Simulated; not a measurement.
# YbB2 (P6/mmm) in the unnamed code: convergence with k mesh

Aim: find how far k mesh must go before the results for YbB2 settle, at r2SCAN. This setting moves, with any that are tied to it; all else stays.

Program: the unnamed code. These are calculated values, not measurements. Logs are shortened: lines on timing, memory, paths and dates and some standing lists are left out, and cuts for length are marked.

### 1 The structure

Symmetry: P6/mmm, No. 191, hexagonal system. The conventional cell has a = 3.250 Å, b = 3.250 Å, c = 3.732 Å, α = 90.00°, β = 90.00°, γ = 120.00°. Yb (site symmetry 6/mmm) has 12 B at 2.65 Å as nearest neighbours. B (site symmetry -6m2) is surrounded by 3 B at 1.88 Å.

### 2 With k mesh 3 × 3 × 2

File input.yaml:

```yaml
crystal:
  lattice:
    - [3.2503, 0.0, 0.0]
    - [-1.62515, 2.8148423699, 0.0]
    - [0.0, 0.0, 3.7315]
  atoms:
    - { symbol: Yb, position: [0.0, 0.0, 0.0], spin: 1.0 }
    - { symbol: B, position: [0.6666666667, 0.3333333333, 0.5] }
    - { symbol: B, position: [0.3333333333, 0.6666666667, 0.5] }
hamiltonian:
  xc: r2scan
  pseudopotentials: { kind: paw, source: jth }
magnetization:
  spin_polarized: true
kpoints:
  mp_grid: { grid: [3, 3, 2] }
scf:
  occupations: { method: fermi_dirac, width: 0.05 }
output:
  forces: true
  stress: true
  eigenvalues: true
```

Potentials or basis: JTH PAW.

On the command line:

```bash
$ dft run input.yaml --threads 2 --pin off --max-ram 5632MiB --backend cpu --events-out ev --progress --plain --runs-dir out
```

Output:

```text
Warning: the checks of this Yb dataset prove no rule for summing its radial tables, as where they were carried onto another mesh than they were made on, and Gregory's rule is taken, under which a leading mesh point left out moves its sums only by what lay on the interval it spanned. That does not make them correct, and they differ from Quantum ESPRESSO's on this file; a re-export a fraction of a mesh step off can move them. hamiltonian.pseudopotentials.radial_quadrature: simpson_from_first_knot sums it by `pw.x`'s rule; on a PAW file no value gives `pw.x`'s numbers. What more to know: hamiltonian.pseudopotentials.radial_quadrature, in the input reference
Warning: the checks of this B dataset prove no rule for summing its radial tables, as where they were carried onto another mesh than they were made on, and Gregory's rule is taken, under which a leading mesh point left out moves its sums only by what lay on the interval it spanned. That does not make them correct, and they differ from Quantum ESPRESSO's on this file; a re-export a fraction of a mesh step off can move them. hamiltonian.pseudopotentials.radial_quadrature: simpson_from_first_knot sums it by `pw.x`'s rule; on a PAW file no value gives `pw.x`'s numbers. What more to know: hamiltonian.pseudopotentials.radial_quadrature, in the input reference
Warning: RAYON_NUM_THREADS=2 ignored (pool sized by the plan → 2); use --threads N
Engine: dft, aarch64-unknown-linux-gnu
Pseudopotentials: kind: paw
Pseudopotential: Yb, paw, valence charge 24, recommended cutoff 720 eV (normal), Yb.paw
Pseudopotential: B, paw, valence charge 3, recommended cutoff 630 eV (normal), B.paw
Functional definition: r2SCAN
  parameter k0 = 0.174
  parameter k1 = 0.065
  parameter a1 = 4.9479
  exchange = r2scan_x(k0 = k0, k1 = k1, a1 = a1)
  correlation = r2scan_c
Crystal: 3 atoms, lattice volume = 34.140 Å³
Basis set: ecut = 720 eV, 1499 PW (Γ), exchange–correlation on 120×120×144 points (64 copies of the dense FFT grid, shifted against one another)
Bands: 20, of which v1, the nominal top of the filled ones, is band 15 counted from 1 (14 counted from 0)
Symmetry: 24 space group operations
Space group: P6/mmm (ITA 191), of the structure as read, at distance tolerance 3.2e-5 Å
Magnetic group: BNS 191.233 (UNI 1463), of the structure as read, at distance tolerance 3.2e-5 Å
k-points: 6 of 18
Non-local potential: Yb, projectors of the file, l = 0: 2, l = 1: 2, l = 2: 2, l = 3: 2
Non-local potential: B, projectors of the file, l = 0: 2, l = 1: 2
PAW form: soft (Blöchl's): semilocal exchange-correlation on the pseudo side does not see the compensation charge
PAW frozen core: Yb, regenerated for the run's functional (the file was generated under x = pbe(κ = 0.804, μ = 0.2195149727645171), c = pbe(β = 0.06672455060314922))
PAW frozen core: B, regenerated for the run's functional (the file was generated under x = pbe(κ = 0.804, μ = 0.2195149727645171), c = pbe(β = 0.06672455060314922))
PAW one-centre angular grid: Yb, 2702 points (default); XC on 160 Gauss nodes
PAW one-centre angular grid: B, 302 points (default); XC on 160 Gauss nodes
Initial density: superposition of atomic densities (chi_scale 0.1, normalization cell)
Starting moments: Σ|m| = 1 μB on 1 of 3 sites
Initial wavefunctions: pseudopotential atomic-orbital guess
Functional: x = r2scan, c = r2scan; τ floored in thin density (d = 2e-4 eV/Å³)
SCF iter   1: F=—  HF=-14082.557662 eV  |F-HF|=—  |Δ(HF+E_count)|=         —  Δρ=7.04e-2 (↑7.04e-2 ↓6.92e-2)  dr2=5.96e0  dr2_τ=9.10e-2  dr2_m=3.03e-3  M=1.035 μB ∫|m|=1.045 μB  β_m=1.00  ethr=3.10e-3  ⟨swp⟩=5.6  Hψ=1255  notcnv=0
Mixer restart at iter 1: flushing history
preconditioner: auto → none  [metal: Δε(μ)=0.084 eV  Ē_g=12.317 eV  σ=0.050 eV  W_gap=0.40  n_scr=8 (ndim 8)  ℏωp=33.6 eV  f_vac=0.000  D(μ)=6.58/eV (n_scr^D=108)  sad-step TF]
SCF iter   2: F=—  HF=-14081.923086 eV  |F-HF|=—  |Δ(HF+E_count)|=   6.35e-1  Δρ=4.54e-2 (↑4.54e-2 ↓4.20e-2)  dr2=2.55e0  dr2_τ=2.50e-3  dr2_m=3.92e-3  M=0.970 μB ∫|m|=0.989 μB  β_m=1.00  ethr=3.10e-3  ⟨swp⟩=2.8  Hψ=570  notcnv=0  defer=2  κ⁻¹=1.0e0(r=1)
[... 21 lines left out ...]
SCF iter  24: F=—  HF=-14081.859412 eV  |F-HF|=—  |Δ(HF+E_count)|=   4.86e-7  Δρ=3.37e-6 (↑3.37e-6 ↓2.81e-6)  dr2=8.11e-10  dr2_τ=9.64e-11  dr2_m=2.33e-9  M=0.435 μB ∫|m|=0.486 μB  β_m=1.00  ethr=2.12e-11  ⟨swp⟩=3.1  Hψ=601  notcnv=0  defer=2  κ⁻¹=1.2e-5(r=8)
SCF iter  25: F=—  HF=-14081.859412 eV  |F-HF|=—  |Δ(HF+E_count)|=   7.31e-9  Δρ=3.38e-6 (↑1.38e-6 ↓3.38e-6)  dr2=1.94e-9  dr2_τ=1.65e-10  dr2_m=1.07e-9  M=0.435 μB ∫|m|=0.487 μB  β_m=1.00  ethr=2.70e-12  ⟨swp⟩=3.2  Hψ=607  notcnv=0  defer=2  κ⁻¹=1.9e-5(r=8)
iter 26 did not close the SCF: its close was put off for a magnetic moment that had not settled (scf_convergence_deferred on its scf_iter line)
SCF iter  26: F=-14081.859412 eV  HF=-14081.859412 eV  |F-HF|=2.19e-9  |Δ(HF+E_count)|=   8.64e-8  Δρ=2.03e-6 (↑1.62e-6 ↓2.03e-6)  dr2=1.51e-10  dr2_τ=6.30e-11  dr2_m=9.61e-10  M=0.435 μB ∫|m|=0.486 μB  β_m=1.00  ethr=2.70e-12  ⟨swp⟩=2.5  Hψ=1017  notcnv=0  κ⁻¹=9.9e-6(r=8)
SCF iter  27: F=—  HF=-14081.859412 eV  |F-HF|=—  |Δ(HF+E_count)|=   1.17e-8  Δρ=7.08e-6 (↑1.81e-6 ↓7.08e-6)  dr2=2.08e-8  dr2_τ=1.75e-11  dr2_m=4.90e-9  M=0.435 μB ∫|m|=0.486 μB  β_m=1.00  ethr=1.00e-12  ⟨swp⟩=1.1  Hψ=850  notcnv=0  κ⁻¹=6.7e-6(r=8)
iter 28 did not close the SCF: its close was put off for a magnetic moment that had not settled (scf_convergence_deferred on its scf_iter line)
SCF iter  28: F=-14081.859412 eV  HF=-14081.859412 eV  |F-HF|=1.54e-8  |Δ(HF+E_count)|=   1.24e-9  Δρ=3.77e-6 (↑8.78e-7 ↓3.77e-6)  dr2=6.66e-9  dr2_τ=5.19e-12  dr2_m=1.26e-9  M=0.435 μB ∫|m|=0.486 μB  β_m=1.00  ethr=1.00e-12  ⟨swp⟩=3.0  Hψ=538  notcnv=0  κ⁻¹=1.9e-6(r=8)
SCF iter  29: F=-14081.859412 eV  HF=-14081.859412 eV  |F-HF|=3.99e-9  |Δ(HF+E_count)|=  5.02e-10  Δρ=1.88e-6 (↑4.49e-7 ↓1.88e-6)  dr2=1.69e-9  dr2_τ=1.29e-12  dr2_m=3.15e-10  M=0.435 μB ∫|m|=0.486 μB  ethr=1.00e-12  ⟨swp⟩=1.0  Hψ=694  notcnv=0
SCF 1 converged in 29 iterations: F = -14081.859412 eV  dr2 = 1.69e-9
the search or the solves at the SCF's close seem to have found levels that the self-consistency loop had missed (the run counts 1). By its estimate they hold under 1e-12 electrons; where the run keeps them, the occupations were computed again with them
this state was not tested for a lower state beside it, because the mixer in use, unlike msr1, does not test its closes by its own steps (another_mixer; see scf.mixing.algorithm and scf.lower_state_search)
SCF converged after 29 iterations
Magnetization: 0.4349 μB (15.2174 up, 14.7826 down)
Absolute magnetization: 0.4920 μB (∫|ρ↑−ρ↓|, with the PAW one-centre terms)
Spin contamination: 0.0181 ħ² per cell (⟨S²⟩ above its minimum at these occupations)
Per-site moments (μB) at R_I (Å): [(0.40672152053463057, 1.0915677871833367), (0.006112607905929785, 0.7740816517253272), (0.006112607905929783, 0.7740816517253272)]
Free energy (F): -14081.859412 eV
Harris-Foulkes:  -14081.859412 eV  (|F-HF|=3.99e-9)
Internal energy: -14081.829897 eV  (E = F + TS)
E sigma→0 (E₀):  -14081.844655 eV
Entropy (-TS):   -0.029514 eV (-9.838 meV/atom)
Fermi energy:    17.555046 eV
--- Per-component energies (eV) ---
  E_band       = 222.243206
  E_kinetic    = 392.633390
  E_local      = -3085.012487  (includes V_loc(G=0)·N_el)
  E_nonlocal   = -2009.598381
  E_hartree    = 1634.815198
  E_xc         = -191.676052
  E_vxc        = -273.495613  (∫ρ·V_xc dr)
  E_paw        = -6604.310347  (= ΣΔE_a)
  E_vpaw       = 1912.261515  (= ΣTr[D̂ρ^β])
  E_aug_tail   = 0.000167  (compensation charges beyond the density's cutoff)
  E_vtau       = 15.827534  (kinetic-family band-sum trace: ∫τ·v_τ [+ j·A + Jᵃ·Aᵃ] dr)
  E_ewald      = -4219.273704
  E_core_change = 0.592317  (= ΣΔE_core)
  E_smearing   = -0.029514  (= −TS)
  E_closure    = 0.000000  (closes the sum)
  Σ components = -14081.859412   (vs F -14081.859412, Δ=0.00e0)
--- Forces (eV/Å), atoms counted from 1 ---
  atom   1  Yb    -0.00000000     0.00000000     0.00000000
  atom   2  B      0.00000000     0.00000000     0.00000000
  atom   3  B     -0.00000000    -0.00000000     0.00000000
  max |Σ_I F_I| component: 3.70e-17 eV/Å
--- Stress (GPa, compression-positive) ---
       -1.450147       0.000000      -0.000000
       -0.000000      -1.450147       0.000000
       -0.000000       0.000000      17.488864
  P = ⅓ Tr σ = 4.8629 GPa (48.629 kbar)
--- Band table (eV; the first three rows and the last of 12) ---
  k-point 0 ↑: bands = ["-35.5943", "-7.1049", "-6.7503", "-6.7503", "5.3786", "15.4831", "16.2548", "16.4978", "16.4978", "16.5998", "16.6323", "16.6323", "16.6574", "16.6574", "17.0829", "17.2672", "23.7423", "24.3824", "24.3824", "24.3934"]
  k-point 1 ↑: bands = ["-35.5881", "-7.4133", "-6.7313", "-6.7313", "7.4108", "11.3815", "16.1270", "16.1270", "16.2590", "16.3523", "16.6000", "16.7223", "16.7223", "18.2829", "18.2829", "20.6556", "20.6556", "21.4941", "21.4941", "22.1065"]
  k-point 2 ↑: bands = ["-35.5463", "-7.4650", "-6.9636", "-6.9077", "7.4917", "12.2259", "15.2256", "15.5370", "16.3762", "16.4227", "16.4829", "16.5639", "16.6213", "16.6797", "17.1423", "17.9119", "22.0188", "22.9056", "23.6036", "24.9882"]
  k-point 5 ↓: bands = ["-35.3033", "-7.2371", "-7.2371", "-6.9532", "9.8294", "9.8294", "13.7808", "16.5736", "16.6047", "16.6047", "16.7881", "16.7881", "17.1011", "17.1011", "17.1376", "17.4086", "24.6568", "26.2622", "26.8121", "26.8121"]
```

Run time: 6.1 s. Hardware: 2 threads of Arm Neoverse V2, shared host; peak memory 0.44 GiB.

Results:

| Property | Result |
| --- | --- |
| Free energy | -14081.8594 eV |
| Pressure | 4.9 GPa |
| Band gap on the k mesh | none (metal or under the smearing width) |
| Net moment | 0.43 μB per cell |
| Absolute moment | 0.49 μB per cell |
| Site moments | Yb +0.41; B +0.01 μB |

### 3 With k mesh 4 × 4 × 3

Changes to input.yaml since step 2:

```diff
@@ -15,3 +15,3 @@
 kpoints:
-  mp_grid: { grid: [3, 3, 2] }
+  mp_grid: { grid: [4, 4, 3] }
 scf:
```

Potentials or basis: JTH PAW.

On the command line:

```bash
$ dft run input.yaml --threads 2 --pin off --max-ram 5632MiB --backend cpu --events-out ev --progress --plain --runs-dir out
```

Run time: 22 s. Hardware: 2 threads of Arm Neoverse V2, shared host; peak memory 0.45 GiB.

Results:

| Property | Result |
| --- | --- |
| Free energy | -14082.1690 eV |
| Pressure | 5.6 GPa |
| Largest force | 0.062 eV/Å |
| Band gap on the k mesh | none (metal or under the smearing width) |
| Net moment | 0.73 μB per cell |
| Absolute moment | 0.74 μB per cell |
| Site moments | Yb +0.65; B +0.00 μB |

### 4 With k mesh 5 × 5 × 4

Changes to input.yaml since step 3:

```diff
@@ -15,3 +15,3 @@
 kpoints:
-  mp_grid: { grid: [4, 4, 3] }
+  mp_grid: { grid: [5, 5, 4] }
 scf:
```

On the command line:

```bash
$ dft run input.yaml --threads 2 --pin off --max-ram 5632MiB --backend cpu --events-out ev --progress --plain --runs-dir out
```

Wall time 31 s (2 threads of Arm Neoverse V2, shared host); peak memory 0.48 GiB.

What came out:

```yaml
Free_energy: -14082.1848 eV
Pressure: 5.8 GPa
Largest_force: 0.042 eV/Å
Band_gap_on_the_k_mesh: none (metal or under the smearing width)
Net_moment: 0.65 μB per cell
Absolute_moment: 0.67 μB per cell
Site_moments: Yb +0.64; B +0.00 μB
```

### 5 With k mesh 7 × 7 × 5

Changes to input.yaml since step 4:

```diff
@@ -15,3 +15,3 @@
 kpoints:
-  mp_grid: { grid: [5, 5, 4] }
+  mp_grid: { grid: [7, 7, 5] }
 scf:
```

On the command line:

```bash
$ dft run input.yaml --threads 2 --pin off --max-ram 5632MiB --backend cpu --events-out ev --progress --plain --runs-dir out
```

It took 52 s on 2 threads of Arm Neoverse V2, shared host; peak memory 0.56 GiB.

What came out:

```
Free energy            : -14082.1951 eV
Pressure               : 6.0 GPa
Largest force          : 0.038 eV/Å
Band gap on the k mesh : none (metal or under the smearing width)
Net moment             : 0.66 μB per cell
Absolute moment        : 0.67 μB per cell
Site moments           : Yb +0.61; B +0.01 μB
```

### 6 With k mesh 8 × 8 × 7

Changes to input.yaml since step 5:

```diff
@@ -15,3 +15,3 @@
 kpoints:
-  mp_grid: { grid: [7, 7, 5] }
+  mp_grid: { grid: [8, 8, 7] }
 scf:
```

Potentials or basis: JTH PAW.

On the command line:

```bash
$ dft run input.yaml --threads 2 --pin off --max-ram 5632MiB --backend cpu --events-out ev --progress --plain --runs-dir out
```

It took 69 s on 2 threads of Arm Neoverse V2, shared host; peak memory 0.71 GiB.

It converged, with:

| Property | Result |
| --- | --- |
| Free energy | -14082.2123 eV |
| Pressure | 6.1 GPa |
| Largest force | 0.041 eV/Å |
| Band gap on the k mesh | none (metal or under the smearing width) |
| Net moment | 0.55 μB per cell |
| Absolute moment | 0.62 μB per cell |
| Site moments | Yb +0.56; B +0.00 μB |

### 7 With k mesh 11 × 11 × 8

Changes to input.yaml since step 6:

```diff
@@ -15,3 +15,3 @@
 kpoints:
-  mp_grid: { grid: [8, 8, 7] }
+  mp_grid: { grid: [11, 11, 8] }
 scf:
```

On the command line:

```bash
$ dft run input.yaml --threads 2 --pin off --max-ram 5632MiB --backend cpu --events-out ev --progress --plain --runs-dir out
```

Run time: 2.2 min. Hardware: 2 threads of Arm Neoverse V2, shared host; peak memory 1 GiB.

The run converged. Its results:

```
Free energy            : -14082.2144 eV
Pressure               : 6.0 GPa
Largest force          : 0.043 eV/Å
Band gap on the k mesh : none (metal or under the smearing width)
Net moment             : 0.57 μB per cell
Absolute moment        : 0.61 μB per cell
Site moments           : Yb +0.57; B +0.00 μB
```

### 8 With k mesh 13 × 13 × 10

Changes to input.yaml since step 7:

```diff
@@ -15,3 +15,3 @@
 kpoints:
-  mp_grid: { grid: [11, 11, 8] }
+  mp_grid: { grid: [13, 13, 10] }
 scf:
```

On the command line:

```bash
$ dft run input.yaml --threads 2 --pin off --max-ram 5632MiB --backend cpu --events-out ev --progress --plain --runs-dir out
```

Run time: 3.7 min. Hardware: 2 threads of Arm Neoverse V2, shared host; peak memory 1.4 GiB.

It converged, with:

```
Free energy            : -14082.2138 eV
Pressure               : 6.1 GPa
Largest force          : 0.040 eV/Å
Band gap on the k mesh : none (metal or under the smearing width)
Net moment             : 0.53 μB per cell
Absolute moment        : 0.59 μB per cell
Site moments           : Yb +0.55; B +0.00 μB
```

### 9 With k mesh 15 × 15 × 12

Changes to input.yaml since step 8:

```diff
@@ -15,3 +15,3 @@
 kpoints:
-  mp_grid: { grid: [13, 13, 10] }
+  mp_grid: { grid: [15, 15, 12] }
 scf:
```

Potentials or basis: JTH PAW.

On the command line:

```bash
$ dft run input.yaml --threads 2 --pin off --max-ram 5632MiB --backend cpu --events-out ev --progress --plain --runs-dir out
```

Run time: 6 min. Hardware: 2 threads of Arm Neoverse V2, shared host; peak memory 1.9 GiB.

The run converged. Its results:

- Free energy: -14082.2144 eV
- Pressure: 6.1 GPa
- Largest force: 0.039 eV/Å
- Band gap on the k mesh: none (metal or under the smearing width)
- Net moment: 0.53 μB per cell
- Absolute moment: 0.60 μB per cell
- Site moments: Yb +0.55; B +0.00 μB

### 10 Result

| k mesh | energy less the tightest run, at zero smearing (meV/atom) | pressure (GPa) | largest force (eV/Å) | absolute moment (μB) | SCF cycles | CPU time (s) | peak memory (GiB) |
| --- | --- | --- | --- | --- | --- | --- | --- |
| 3 × 3 × 2 | 118.29 | 4.86 | 0.000 | 0.49 | 29 | 12 | 0.44 |
| 4 × 4 × 3 | 13.95 | 5.55 | 0.062 | 0.74 | 45 | 43 | 0.45 |
| 5 × 5 × 4 | 9.24 | 5.82 | 0.042 | 0.67 | 45 | 61 | 0.48 |
| 7 × 7 × 5 | 6.84 | 6.04 | 0.038 | 0.67 | 52 | 100 | 0.56 |
| 8 × 8 × 7 | 0.53 | 6.11 | 0.041 | 0.62 | 35 | 140 | 0.71 |
| 11 × 11 × 8 | -0.12 | 6.01 | 0.043 | 0.61 | 38 | 260 | 1 |
| 13 × 13 × 10 | 0.23 | 6.06 | 0.040 | 0.59 | 37 | 440 | 1.4 |
| 15 × 15 × 12 | 0.00 | 6.09 | 0.039 | 0.60 | 52 | 710 | 1.9 |

Against the tightest run, the energy stays within 1 meV/atom from 8 × 8 × 7 on; the pressure stays within 0.1 GPa from 7 × 7 × 5 on; the largest force stays within 0.005 eV/Å from 5 × 5 × 4 on; the absolute moment stays within 0.02 μB from 8 × 8 × 7 on. Meshes of other sizes hit other points, so gaps and Fermi surfaces needn't settle smoothly. The tightest run that finished is the yardstick and may itself not be fully converged.

Caveats: the magnetic or orbital state may not be the lowest; spin-orbit coupling is left out, which moves the levels of the heavy elements; without U or exact exchange the f levels are misplaced, which can close gaps and shift moments and volumes.
